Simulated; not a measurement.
# Al2Ru: substituted relatives, part 4 of 4

Aim: put other elements on the sites of Al2Ru (Ru → Si; Al → Si, Ru → Mo), relax each crystal within the symmetry of the start, and see how size, gap and stability follow.

DFT PBE, scalar-relativistic, plane waves, PAW.

## Step 10: Relaxing cell and atoms (Si2Mo)

input.yaml reads:

```yaml
crystal:
  lattice:
    - [-1.6087783414, 1.6087783414, 3.9357445299]
    - [1.6087783414, -1.6087783414, 3.9357445299]
    - [1.6087783414, 1.6087783414, -3.9357445299]
  atoms:
    - { symbol: Si, position: [0.6647283944, 0.6647283944, 0.0] }
    - { symbol: Si, position: [0.3352716056, 0.3352716056, 0.0] }
    - { symbol: Mo, position: [0.0, 0.0, 0.0] }
basis:
  ecutwfc: 420
kpoints:
  mp_grid: { grid: [18, 18, 18] }
hamiltonian:
  xc: pbe
scf:
  occupations: { method: gaussian, width: 0.1 }
output:
  forces: true
  stress: true
  eigenvalues: true
relax:
  adjacent_minimum: "off"
  f_tol: 0.01
  max_steps: 60
  cell: { stress_tol: 0.1 }
```

On the command line:

```bash
dft run input.yaml --threads 1 --pin off --max-ram 2560MiB --backend cpu --events-out ev --progress --plain --runs-dir out
```

What it wrote, cut to the lines that bear on the results:

```text
Warning: RAYON_NUM_THREADS=1 ignored (pool sized by the plan → 1); use --threads N
[...]
Pseudopotentials: kind: paw
Pseudopotential: Si, paw, valence charge 4, recommended cutoff 420 eV (normal), Si.paw
Pseudopotential: Mo, paw, valence charge 14, recommended cutoff 420 eV (normal), Mo.paw
Functional definition: PBE
[...]
Crystal: 3 atoms, lattice volume = 40.745 Å³
[...]
  cell:  # Å, volume = 40.7360 Å³
    - [-1.6083214321431865, 1.6083214321431865, 3.93706174850327]
    - [1.6083214321431865, -1.6083214321431865, 3.93706174850327]
    - [1.6083214321431865, 1.6083214321431865, -3.93706174850327]
  atoms:
    - { symbol: Si, position: [0.6648678854496259, 0.6648678854496259, -6.047080422834355e-36] }
    - { symbol: Si, position: [0.335132114550374, 0.335132114550374, 6.9297623336108055e-37] }
    - { symbol: Mo, position: [6.235094586298147e-36, -9.976151338077035e-36, -3.741056751778888e-36] }
```

Run time: 56 s. Hardware: 1 thread of Intel Xeon at 2.70GHz, shared host; peak memory 0.65 GiB.

Relaxation path:

```csv
step,energy from step 1 (eV/cell),largest force component (eV/Å),pressure (GPa),volume (Å³)
1,0.0000,0.0254,-0.01,40.75
2,0.0000,0.0049,0.00,40.74
3,0.0000,0.0048,0.00,40.74
```

Step 1 is the start. Step 3 repeats the geometry before it on a plane-wave basis chosen anew for that cell, so its energy need not be comparable with the rows above.

Lengths and angles in the start's conventional setting:

|  | before | after | change |
| --- | --- | --- | --- |
| a (Å) | 3.218 | 3.217 | 0.0 % |
| b (Å) | 3.218 | 3.217 | 0.0 % |
| c (Å) | 7.871 | 7.874 | 0.0 % |
| volume (Å³/atom) | 13.58 | 13.58 | 0.0 % |
| shortest distance (Å) | 2.593 | 2.596 | +0.1 % |
| space group (0.01 Å) | I4/mmm | I4/mmm | same |

Forces and stress were held to the start's 16 operations: a distortion of lower symmetry was not tested.

## Step 11: Variant: n_extra_bands 1

input.yaml reads:

```yaml
crystal:
  lattice:
    - [-1.6083214321, 1.6083214321, 3.9370617485]
    - [1.6083214321, -1.6083214321, 3.9370617485]
    - [1.6083214321, 1.6083214321, -3.9370617485]
  atoms:
    - { symbol: Si, position: [0.6648678854, 0.6648678854, 0.0] }
    - { symbol: Si, position: [0.3351321146, 0.3351321146, 0.0] }
    - { symbol: Mo, position: [0.0, 0.0, 0.0] }
basis:
  ecutwfc: 420
kpoints:
  mp_grid: { grid: [18, 18, 18] }
hamiltonian:
  xc: pbe
scf:
  occupations: { method: gaussian, width: 0.1 }
  n_extra_bands: 1
output:
  forces: true
  eigenvalues: true
  stress: true
```

On the command line:

```bash
dft run input.yaml --threads 1 --pin off --max-ram 2560MiB --backend cpu --events-out ev --progress --plain --runs-dir out
```

What it wrote, cut to the lines that bear on the results:

```text
Warning: RAYON_NUM_THREADS=1 ignored (pool sized by the plan → 1); use --threads N
scf.n_extra_bands = 1 over 11 filled bands (N_el = 22.0): the run solves 12 bands
[...]
[... 4 set-up lines as earlier in the session ...]
[...]
Crystal: 3 atoms, lattice volume = 40.736 Å³
[...]
  atom   2  Si    -0.00000000    -0.00000000    -0.00484084
  atom   3  Mo     0.00000000     0.00000000    -0.00000000
[...]
--- Stress (GPa, compression-positive) ---
        0.030501       0.000000      -0.000000
        0.000000       0.030501       0.000000
        0.000000       0.000000      -0.046467
  P = ⅓ Tr σ = 0.0048 GPa (0.048 kbar)
--- Band table (eV; the first three rows and the last of 480) ---
  k-point 0: bands = ["-44.9920", "-19.1323", "-19.0625", "-19.0625", "2.4222", "9.4358", "12.3177", "12.7520", "13.1609", "13.1609", "16.0992", "18.8201"]
[...]
```

Wall time 18 s (1 thread of Intel Xeon at 2.70GHz, shared host); peak memory 0.53 GiB.

```tsv
run	ending	energy change	pressure (GPa)	gap (eV)	force (eV/Å)	cycles	time
step 10	converged	0	0.0	0.00	0.00	-	56 s
variant	converged	0.0 meV/atom	0.0	0.00	0.00	6	18 s
```

The changed band count doesn't alter the result here (within 0.5 meV/atom).

## Step 12: Comparison

```tsv
swap	formula	volume (Å³/atom)	a (Å)	b (Å)	c (Å)	gap (eV)	space group	ΔH_f (eV/atom)
none	Al2Ru	14.01	4.787	4.787	4.787	metal	I4/mmm (139)	-0.660
Ru → Si	Al2Si	16.03	4.751	4.751	4.751	metal	I4/mmm (139)	0.161
Al → Si, Ru → Mo	Si2Mo	13.58	4.547	4.547	4.547	metal	I4/mmm (139)	-0.494
```

Lengths are those of the computed cell. Formation energies count from the elements' standard states in the same functional (gases as molecules), at zero temperature and without zero-point motion.

## Step 13: Results

The summary covers parts 1 to 4.

| quantity | value |
| --- | --- |
| Ru → Si (Al2Si) | 16.03 Å³/atom, gap none (metal), ΔH_f +0.16 eV/atom |
| Al → Si, Ru → Mo (Si2Mo) | 13.58 Å³/atom, gap none (metal), ΔH_f -0.49 eV/atom |
| step 6, run with xc_grid 1 (against step 5) | 0.0 meV/atom |
| step 11, run with n_extra_bands 1 (against step 10) | 0.0 meV/atom |

In words: Per atom and against the relaxed parent, Al2Si is the largest of the new crystals (+14.4 %) and Si2Mo the smallest (-3.1 %). All of them are metals at this level. Al2Ru has the lowest formation energy in this structure (-0.66 eV/atom). Al2Si lies above the elements, so it would not form from them in this structure. A negative value alone does not show stability: other structures and competing compounds were not computed.
